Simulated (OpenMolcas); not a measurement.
# Tc⁴⁺ among point charges: CASSCF and CASPT2 levels and susceptibility

How does a field of 4 point charges split the states of Tc⁴⁺, and what χT follows?

The numbers are computed with OpenMolcas 26.06 (state-averaged CASSCF and CASPT2, spin-orbit coupling by RASSI with atomic mean-field integrals), except any that are marked as measured or tabulated.

## 1. What is computed

| Item | Value |
| --- | --- |
| Species | Tc⁴⁺ (technetium, Z = 43, 39 electrons) |
| Basis | ANO-RCC-VDZP [6s5p3d1f], 43 functions |
| Scalar Hamiltonian | DKH2, point nucleus |
| Inactive shells | 1s 2s 2p 3s 3p 3d 4s 4p |
| Active space | 3 electrons in 5 orbitals (4d) |
| Some configurations of this space | 4d3 |
| Orbitals | optimised for each spin and parity, averaged over all roots |

Outer shells as boxes (Hund's rule):

4d3
```
4d [↑ ][↑ ][↑ ][  ][  ]
```

The ion sits among 4 point charges of -0.5 e arranged as a square (D4h), 2.17 Å from the ion.

The work runs as a chain of OpenMolcas steps in one folder; each step below is one input file. Labels, J, g values, rates, χT and fits are worked out afterwards by a script from the matrices that RASSI stores. The input lists half of the charges; inversion (Group=XYZ) makes the rest.

## 2. Basis and integrals

File a.inp:

```
&GATEWAY
Coord
1

Tc 0.0 0.0 0.0
Basis=ANO-RCC-VDZP
Group=XYZ
NoMove
AngMom=0.0 0.0 0.0
AMFI
XField
2 Angstrom 0
2.170000 0.000000 0.000000 -0.500000
0.000000 2.170000 0.000000 -0.500000
&SEWARD
```

On the command line:

```sh
$ OMP_NUM_THREADS=1 MOLCAS_MEM=1689 MOLCAS_PROJECT=a pymolcas a.inp > a.log
```

The program printed:

```text
Basis set label: TC.ANO-RCC...6S5P3D1F.

      Electronic valence basis set:
      ------------------
      Associated Effective Charge  43.000000 au
      Associated Actual Charge     43.000000 au
      Nuclear Model: Point charge

      Shell  nPrim  nBasis  Cartesian Spherical Contaminant
         s      21       6        X
         p      18       5        X
         d      13       3                 X
         f       6       1                 X
                  Relativistic Douglas-Kroll-Hess integrals:
                    - DKH order of Hamiltonian: 2
                    - DKH order of Properties : 0
                  Atomic mean-field integrals
```

## 3. CASSCF: quartets of even parity, 10 roots

File a.inp:

```
&RASSCF
FileOrb=start.orb
Symmetry=1
Spin=4
nActEl=3 0 0
Inactive=9 9
Ras2=5 0
CIRoot=10 10 1
SDav=10
CIMx=300
Iter=120 100
PrWF=0.3
OrbListing=Nothing
MaxOrb=0
>>> COPY $Project.JobIph JOB001
```

On the command line:

```sh
$ OMP_NUM_THREADS=1 MOLCAS_MEM=1689 MOLCAS_PROJECT=a pymolcas a.inp > a.log
```

start.orb holds the contracted functions of the basis, ordered by shell, or the orbitals of the step before.

The program printed:

```text
Wave function specifications:
      -----------------------------

      Number of closed shell electrons          36
      Number of electrons in active shells       3
      Max number of holes in RAS1 space          0
      Max nr of electrons in RAS3 space          0
      Number of inactive orbitals               18
      Number of active orbitals                  5
      Number of secondary orbitals              20
      Spin quantum number                      1.5
      State symmetry                             1
Orbital specifications:
      -----------------------

      Symmetry species                           1   2
                                                ag  au
      Frozen orbitals                            0   0
      Inactive orbitals                          9   9
      Active orbitals                            5   0
      RAS1 orbitals                              0   0
      RAS2 orbitals                              5   0
      RAS3 orbitals                              0   0
      Secondary orbitals                         7  13
      Deleted orbitals                           0   0
      Number of basis functions                 21  22
      Number of CSFs                            10
      Number of root(s) required                10
      Iter CI   SX   CI       RASSCF       Energy    max ROT     max BLB   max BLB  Level Ln srch  Step   QN
          iter iter root      energy       change     param      element    value   shift minimum  type update
 Nr of preliminary CI iterations:   1
      Total energies have been shifted. Add                -4000.00 au
        1   1    7    0  -280.83548460    0.00E+00   2.30E-01*   7  13 2 -3.14E-01*  0.00   0.00    SX    NO
        2   1    6    0  -281.08617553   -2.51E-01*  1.85E-02    9  15 2  9.33E-02*  0.00   0.00    SX    NO
        3   1    6    0  -281.09089862   -4.72E-03*  9.94E-03    7  13 2 -1.13E-02*  0.00   0.00    SX    NO
        4   1    6    0  -281.09118596   -2.87E-04*  3.03E-03    9  15 2  4.78E-03*  0.00   0.00    SX    NO
        5   1    5    0  -281.09121415   -2.82E-05*  7.55E-04    8  14 2 -1.39E-03*  0.00   0.76    QN   YES
        6   1    3    0  -281.09121741   -3.26E-06* -2.18E-05   12  16 1 -1.03E-05   0.00   1.00    QN   YES
        7   1    3    0  -281.09121741   -4.24E-10  -6.13E-06   12  16 1  3.57E-06   0.00   0.82    QN   YES
      Convergence after  7 iterations
        8   1    3    0  -281.09121741   -3.73E-11  -6.13E-06    9  15 2  4.53E-07   0.00   0.82    QN   YES
      Natural orbitals and occupation numbers for root  1
      sym 1:   1.000000   1.000000  -0.000000   1.000000  -0.000000
      Natural orbitals and occupation numbers for root  2
      sym 1:   0.804755   0.804755   1.000000   0.195245   0.195245
      Natural orbitals and occupation numbers for root  3
      sym 1:   0.804755   0.195245   0.195245   0.804755   1.000000
::    RASSCF root number  1 Total energy:  -4281.11524244
::    RASSCF root number  2 Total energy:  -4281.11514816
::    RASSCF root number  3 Total energy:  -4281.11514816
::    RASSCF root number  4 Total energy:  -4281.10813709
::    RASSCF root number  5 Total energy:  -4281.10775028
::    RASSCF root number  6 Total energy:  -4281.10658320
::    RASSCF root number  7 Total energy:  -4281.10658320
::    RASSCF root number  8 Total energy:  -4281.05769367
::    RASSCF root number  9 Total energy:  -4281.03994391
::    RASSCF root number 10 Total energy:  -4281.03994391
```

## 4. CASSCF: doublets of even parity, 40 roots

File a.inp:

```
&RASSCF
FileOrb=start.orb
Symmetry=1
Spin=2
nActEl=3 0 0
Inactive=9 9
Ras2=5 0
CIRoot=40 40 1
SDav=40
CIMx=300
Iter=120 100
PrWF=0.3
OrbListing=Nothing
MaxOrb=0
>>> COPY $Project.JobIph JOB002
```

The program printed:

```text
Wave function specifications:
      -----------------------------

      Number of closed shell electrons          36
      Number of electrons in active shells       3
      Max number of holes in RAS1 space          0
      Max nr of electrons in RAS3 space          0
      Number of inactive orbitals               18
      Number of active orbitals                  5
      Number of secondary orbitals              20
      Spin quantum number                      0.5
      State symmetry                             1
Orbital specifications:
      -----------------------

      Symmetry species                           1   2
                                                ag  au
      Frozen orbitals                            0   0
      Inactive orbitals                          9   9
      Active orbitals                            5   0
      RAS1 orbitals                              0   0
      RAS2 orbitals                              5   0
      RAS3 orbitals                              0   0
      Secondary orbitals                         7  13
      Deleted orbitals                           0   0
      Number of basis functions                 21  22
      Number of CSFs                            40
      Number of root(s) required                40
      Iter CI   SX   CI       RASSCF       Energy    max ROT     max BLB   max BLB  Level Ln srch  Step   QN
          iter iter root      energy       change     param      element    value   shift minimum  type update
 Nr of preliminary CI iterations:   1
      Total energies have been shifted. Add                -4000.00 au
        1   1    5    0  -280.99624748    0.00E+00  -1.11E-02   11  18 1 -6.96E-03*  0.00   0.00    SX    NO
        2   1    6    0  -280.99657678   -3.29E-04*  2.25E-03    9  14 2 -4.50E-03*  0.00   0.00    SX    NO
        3   1    5    0  -280.99659637   -1.96E-05*  7.55E-04    7  15 2  1.06E-03*  0.00   0.00    SX    NO
        4   1    5    0  -280.99659816   -1.79E-06*  2.25E-04    8  13 2 -3.57E-04*  0.00   0.00    SX    NO
        5   1    5    0  -280.99659833   -1.71E-07*  5.36E-05    7  15 2  1.08E-04*  0.00   0.76    QN   YES
        6   1    2    0  -280.99659835   -1.81E-08*  3.84E-07    9  15 1  2.64E-07   0.00   1.00    QN   YES
        7   1    2    0  -280.99659835   -9.09E-13   9.19E-08    9  15 1  7.69E-08   0.00   0.98    QN   YES
      Convergence after  7 iterations
        8   1    2    0  -280.99659835    6.37E-12   9.19E-08    9  15 1  2.11E-08   0.00   0.98    QN   YES
      Natural orbitals and occupation numbers for root  1
      sym 1:   0.591731   0.826577   0.488167   0.826577   0.266948
      Natural orbitals and occupation numbers for root  2
      sym 1:   0.585338   0.649389   0.255548   0.898705   0.611020
      Natural orbitals and occupation numbers for root  3
      sym 1:   0.585338   0.898705   0.649389   0.611020   0.255548
::    RASSCF root number  1 Total energy:  -4281.04762895
::    RASSCF root number  2 Total energy:  -4281.04702225
::    RASSCF root number  3 Total energy:  -4281.04702225
::    RASSCF root number  4 Total energy:  -4281.04537715
::    RASSCF root number  5 Total energy:  -4281.04515587
::    RASSCF root number  6 Total energy:  -4281.04365530
::    RASSCF root number  7 Total energy:  -4281.04365530
::    RASSCF root number  8 Total energy:  -4281.04204858
::    RASSCF root number  9 Total energy:  -4281.04188482
::    RASSCF root number 10 Total energy:  -4281.03420242
::    RASSCF root number 11 Total energy:  -4281.03334269
::    RASSCF root number 12 Total energy:  -4281.03334269
::    RASSCF root number 13 Total energy:  -4281.03046574
::    RASSCF root number 14 Total energy:  -4281.02863253
::    RASSCF root number 15 Total energy:  -4281.02841849
::    RASSCF root number 16 Total energy:  -4281.02841849
::    RASSCF root number 17 Total energy:  -4281.02190388
::    RASSCF root number 18 Total energy:  -4281.02190388
::    RASSCF root number 19 Total energy:  -4281.02011981
::    RASSCF root number 20 Total energy:  -4281.01966130
::    RASSCF root number 21 Total energy:  -4281.01946355
::    RASSCF root number 22 Total energy:  -4281.01610548
::    RASSCF root number 23 Total energy:  -4281.01404965
::    RASSCF root number 24 Total energy:  -4281.01179038
::    RASSCF root number 25 Total energy:  -4281.01179038
::    RASSCF root number 26 Total energy:  -4281.00611214
::    RASSCF root number 27 Total energy:  -4281.00508198
::    RASSCF root number 28 Total energy:  -4281.00508198
::    RASSCF root number 29 Total energy:  -4280.96134947
::    RASSCF root number 30 Total energy:  -4280.96103932
```

## 5. RASSI: spin-orbit coupling between the states

File a.inp:

```
&RASSI
NrOfJobIphs=2 10 40
1 2 3 4 5 6 7 8 9 10
1 2 3 4 5 6 7 8 9 10 11 12 13 14 15 16 17 18 19 20 21 22 23 24 25 26 27
28 29 30 31 32 33 34 35 36 37 38 39 40
IphNames
JOB001
JOB002
EJob
SpinOrbit
DIPRint=1.0
SOCoupling=1000.0
Subsets=2
Property=9
'ANGMOM' 1 'ANGMOM' 2 'ANGMOM' 3 'MLTPL  1' 1 'MLTPL  1' 2 'MLTPL  1' 3
'AMFI' 1 'AMFI' 2 'AMFI' 3
SOProperty=3
'ANGMOM' 1 'ANGMOM' 2 'ANGMOM' 3
```

The program printed:

```text
SPIN-FREE ENERGIES:
  (Shifted by EMIN (a.u.) =      -4281.1152424448)

 SF State       Relative EMIN(au)   Rel lowest level(eV)    D:o, cm**(-1)      L_eff

     1             0.0000000000        0.0000000000              0.0000         3.0
     2             0.0000942800        0.0025654903             20.6921         3.0
     3             0.0000942800        0.0025654903             20.6921         3.0
     4             0.0071053509        0.1933464466           1559.4443         3.0
     5             0.0074921653        0.2038722026           1644.3402         2.9
     6             0.0086592399        0.2356299217           1900.4835         3.0
     7             0.0086592399        0.2356299217           1900.4835         3.0
     8             0.0575487735        1.5659819039          12630.4959         1.2
    11             0.0676134928        1.8398568680          14839.4464         4.0
    12             0.0682201978        1.8563661509          14972.6028         4.0
    13             0.0682201978        1.8563661509          14972.6028         4.0
    14             0.0698652950        1.9011315269          15333.6599         4.0
    15             0.0700865740        1.9071528365          15382.2250         4.1
    16             0.0715871458        1.9479854755          15711.5624         4.1
    17             0.0715871458        1.9479854755          15711.5624         4.1
    18             0.0731938693        1.9917066490          16064.1975         4.1
    19             0.0733576218        1.9961625797          16100.1370         4.0
    10             0.0752985307        2.0489774019          16526.1173         1.1
     9             0.0752985307        2.0489774019          16526.1173         1.1
    20             0.0810400222        2.2052113462          17786.2290         4.9
    21             0.0818997513        2.2286057661          17974.9177         4.7
    22             0.0818997513        2.2286057661          17974.9177         4.7
    23             0.0847767092        2.3068917784          18606.3370         4.7
    24             0.0866099128        2.3567757894          19008.6787         4.8
    25             0.0868239557        2.3626001930          19055.6557         2.1
    26             0.0868239557        2.3626001930          19055.6557         2.1
    27             0.0933385607        2.5398716281          20485.4462         4.8
    28             0.0933385607        2.5398716281          20485.4462         4.8
    29             0.0951226309        2.5884186489          20877.0043         1.4
    30             0.0955811484        2.6008955480          20977.6373         2.5
    31             0.0957788975        2.6062765734          21021.0382         2.3
    32             0.0991369630        2.6976541926          21758.0484         4.5
    33             0.1011927927        2.7535961672          22209.2509         4.8
    34             0.1034520607        2.8150739821          22705.1029         3.7
    35             0.1034520607        2.8150739821          22705.1029         3.7
    36             0.1091303059        2.9695869051          23951.3337         2.9
    37             0.1101604626        2.9976188974          24177.4269         3.8
    38             0.1101604626        2.9976188974          24177.4269         3.8
    39             0.1538929734        4.1876411400          33775.6036         3.0
    40             0.1542031295        4.1960809175          33843.6750         3.0
Eigenvalues of complex Hamiltonian:
   -----------------------------------
  (Shifted by EMIN (a.u.) =      -4281.1152424448)

 SO State       Relative EMIN(au)   Rel lowest level(eV)    D:o, cm**(-1)     J-value

     1            -0.0097265176        0.0000000000              0.0000         1.0
     2            -0.0097265176        0.0000000000              0.0000         1.0
     3            -0.0062644116        0.0942087048            759.8444         1.6
     4            -0.0062644116        0.0942087048            759.8444         1.6
     5            -0.0049947714        0.1287573743           1038.4983         1.7
     6            -0.0049947714        0.1287573743           1038.4983         1.7
     7            -0.0008581821        0.2413197032           1946.3747         2.3
     8            -0.0008581821        0.2413197032           1946.3747         2.3
     9            -0.0000683127        0.2628131457           2119.7310         2.1
    10            -0.0000683127        0.2628131457           2119.7310         2.1
    11             0.0019024060        0.3164391325           2552.2537         2.1
    12             0.0019024060        0.3164391325           2552.2537         2.1
    13             0.0029211777        0.3441613223           2775.8483         2.9
    14             0.0029211777        0.3441613223           2775.8483         2.9
    15             0.0049841060        0.4002964623           3228.6087         2.8
    16             0.0049841060        0.4002964623           3228.6087         2.8
    17             0.0060946023        0.4305146062           3472.3345         2.8
    18             0.0060946023        0.4305146062           3472.3345         2.8
    19             0.0089132705        0.5072144734           4090.9606         2.4
    20             0.0089132705        0.5072144734           4090.9606         2.4
    21             0.0107980827        0.5585028282           4504.6291         3.0
    22             0.0107980827        0.5585028282           4504.6291         3.0
    23             0.0120672182        0.5930377645           4783.1721         3.7
    24             0.0120672182        0.5930377645           4783.1721         3.7
    25             0.0141892366        0.6507808255           5248.9013         4.2
    26             0.0141892366        0.6507808255           5248.9013         4.2
    27             0.0142631357        0.6527917219           5265.1203         4.1
    28             0.0142631357        0.6527917219           5265.1203         4.1
    29             0.0548774722        1.7579641217          14178.9369         1.4
    30             0.0548774722        1.7579641217          14178.9369         1.4
    31             0.0557024651        1.7804133223          14360.0019         1.7
    32             0.0557024651        1.7804133223          14360.0019         1.7
    33             0.0640481976        2.0075122704          16191.6784         3.4
    34             0.0640481976        2.0075122704          16191.6784         3.4
    35             0.0653384320        2.0426213395          16474.8522         3.2
    36             0.0653384320        2.0426213395          16474.8522         3.2
    37             0.0665671995        2.0760578056          16744.5354         4.4
    38             0.0665671995        2.0760578056          16744.5354         4.4
    39             0.0667960242        2.0822844420          16794.7567         3.6
    40             0.0667960242        2.0822844420          16794.7567         3.6
    41             0.0680432429        2.1162229918          17068.4895         3.5
Weights of the five most important spin-orbit-free states for each spin-orbit state.

 SO State  Total energy (au)           Spin-free states, spin, and weights
 -------------------------------------------------------------------------------------------------------
    1        -0.009727       2 1.5  0.3598    3 1.5  0.3598    1 1.5  0.2085    4 1.5  0.0254    7 1.5  0.0161
    2        -0.009727       2 1.5  0.3598    3 1.5  0.3598    1 1.5  0.2085    4 1.5  0.0254    7 1.5  0.0161
    3        -0.006264       1 1.5  0.4908    4 1.5  0.1301    2 1.5  0.0792    3 1.5  0.0792    5 1.5  0.0735
    4        -0.006264       1 1.5  0.4908    4 1.5  0.1301    2 1.5  0.0792    3 1.5  0.0792    5 1.5  0.0735
    5        -0.004995       3 1.5  0.3778    2 1.5  0.3778    1 1.5  0.1683    6 1.5  0.0195    7 1.5  0.0195
    6        -0.004995       3 1.5  0.3778    2 1.5  0.3778    1 1.5  0.1683    6 1.5  0.0195    7 1.5  0.0195
    7        -0.000858       5 1.5  0.2898    1 1.5  0.1651    6 1.5  0.1467    7 1.5  0.1467    2 1.5  0.1063
    8        -0.000858       5 1.5  0.2898    1 1.5  0.1651    6 1.5  0.1467    7 1.5  0.1467    2 1.5  0.1063
    9        -0.000068       4 1.5  0.2504    7 1.5  0.1587    6 1.5  0.1587    1 1.5  0.1360    3 1.5  0.0992
   10        -0.000068       4 1.5  0.2504    7 1.5  0.1587    6 1.5  0.1587    1 1.5  0.1360    3 1.5  0.0992
   11         0.001902       3 1.5  0.3720    2 1.5  0.3720    4 1.5  0.1856    7 1.5  0.0275    6 1.5  0.0275
   12         0.001902       2 1.5  0.3720    3 1.5  0.3720    4 1.5  0.1856    7 1.5  0.0275    6 1.5  0.0275
```

These steps: 8.8 s of run time, 1 thread of Arm Neoverse V2, shared host.

Spin-free states, with their symmetry labels:

```csv
state,degeneracy,E (cm-1),free-ion L (%)
4B1,1,0,F (100)
4E,2,21,F (99)
4B2,1,1559,F (100)
4A2,1,1644,F (93)
4E,2,1900,F (99)
4A2,1,12630,P (93)
2A1,1,14839,G (96)
2E,2,14973,G (95)
2B1,1,15334,G (99)
2B2,1,15382,G (92)
2E,2,15712,G (93)
2A2,1,16064,G (88)
2A1,1,16100,G (94)
4E,2,16526,P (98)
2A2,1,17786,H (93)
2E,2,17975,H (87)
2B2,1,18606,H (82)
2B1,1,19009,H (91)
2E,2,19056,P (72)
2E,2,20485,H (88)
2A2,1,20877,P (93)
2B2,1,20978,D (86)
2B1,1,21021,D (91)
2A1,1,21758,H (76)
```

With spin-orbit coupling:

| E (cm-1) | Degeneracy | Label | 2S+1 | g |
| --- | --- | --- | --- | --- |
| 0.0 | 2 | E3/2 | 4 | 0.08 1.26 1.26 |
| 759.8 | 2 | E1/2 | 4 | 0.79 0.79 1.87 |
| 1038 | 2 | E3/2 | 4 | 2.46 2.96 2.96 |
| 1946 | 2 | E1/2 | 4 | 2.25 3.23 3.23 |
| 2120 | 2 | E3/2 | 4 | 0.74 2.19 2.19 |
| 2552 | 2 | E1/2 | 4 | 1.04 1.04 6.47 |
| 2776 | 2 | E3/2 | 4 | 1.80 3.64 3.64 |
| 3229 | 2 | E1/2 | 4 | 1.82 3.04 3.04 |
| 3472 | 2 | E3/2 | 4 | 0.37 3.56 3.56 |
| 4091 | 2 | E1/2 | 4 | 2.66 2.66 4.36 |
| 4505 | 2 | E1/2 | 4 | 2.61 3.18 3.18 |
| 4783 | 2 | E3/2 | 4 | 3.16 5.12 5.12 |
| 5249 | 2 | E1/2 | 4 | 0.52 6.12 6.12 |
| 5265 | 2 | E3/2 | 4 | 0.41 5.69 5.69 |
| 14179 | 2 | E3/2 | 4 | 0.00 0.00 5.77 |
| 14360 | 2 | E1/2 | 4 | 1.91 3.42 3.42 |
| 16192 | 2 | E1/2 | 2 | 0.82 3.36 3.36 |
| 16475 | 2 | E3/2 | 2 | 0.42 0.42 2.17 |
| 16745 | 2 | E1/2 | 2 | 0.89 4.97 4.97 |
| 16795 | 2 | E3/2 | 2 | 0.05 0.49 0.49 |
| 17068 | 2 | E3/2 | 2 | 1.13 2.94 2.94 |
| 17264 | 2 | E1/2 | 2 | 1.07 1.07 3.01 |
| 17420 | 2 | E1/2 | 4 | 0.07 1.76 1.76 |
| 17640 | 2 | E3/2 | 2 | 1.54 1.54 4.38 |

The table of states holds 24 of 37 computed; the rest, higher up, is left out. Principal g values are given for doublets only; a zero marks a field direction without first-order Zeeman splitting.

Powder χT (cm³ K/mol): 0.10 at 2 K, 0.10 at 5 K, 0.10 at 10 K, 0.11 at 20 K, 0.12 at 50 K, 0.14 at 100 K, 0.16 at 150 K, 0.19 at 200 K, 0.21 at 250 K, 0.24 at 300 K.

Orbitals of the lowest block (energies include the constant potential of the surroundings):

```csv
shell,space,energy (hartree),mean occupation,⟨r²⟩ (bohr²)
1s,inactive,-778.6188,2.000,0.00155
2s,inactive,-115.0662,2.000,0.0262
2p,inactive,-102.9335,6.000,0.0207
3s,inactive,-22.3270,2.000,0.195
3p,inactive,-18.2258,6.000,0.199
3d,inactive,-11.5675,10.000,0.189
4s,inactive,-4.5000,2.000,1.26
4p,inactive,-3.2367,6.000,1.50
4d,RAS2,,3.000,2.45
```

(Part 1 of 2 ends here.)
